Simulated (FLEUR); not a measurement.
SiNi3: equation of state with r2SCAN

SiNi3:

```
CELL_PARAMETERS angstrom
3.54200 0.00000 0.00000
0.00000 3.54200 0.00000
0.00000 0.00000 3.54200
ATOMIC_POSITIONS crystal
Ni 0.50000 0.50000 0.00000
Ni 0.50000 0.00000 0.50000
Ni 0.00000 0.50000 0.50000
Si 0.00000 0.00000 0.00000
```

| Quantity | Value |
| --- | --- |
| Program | FLEUR MaX-R8.1 (later development tree) |
| Task | equation of state |
| Functional | r2SCAN |
| Potentials or basis | all-electron |
| Basis | FLAPW |
| Kmax | 4.6 1/bohr |
| k mesh | 8 × 8 × 8 |
| Occupations | fermi-dirac, width 0.05 eV |
| Spin | collinear spin, program default start |
| Gmax | 14.3 1/bohr |
| Muffin-tin radii | Ni 2.13, Si 2.13 bohr |
| lmax | Ni 9, Si 9 |
| lnonsphr | Ni 9, Si 9 |
| Local orbitals a species | Ni 5, Si 4 |

```yaml
Equilibrium_volume: "10.40 Å³/atom (rough: see the caveat)"
Bulk_modulus: 237 GPa (rough)
```

Energy against volume, from the lowest point:
```csv
volume (Å³/atom),energy (meV/atom)
10.443,0.00
10.665,4.75
11.109,31.83
11.554,77.90
11.776,106.78
```

Caveat: the minimum lies near or beyond the end of the volumes run; the meta-GGA is that of a development version, with a GGA for the radial functions and cores and without core tails.
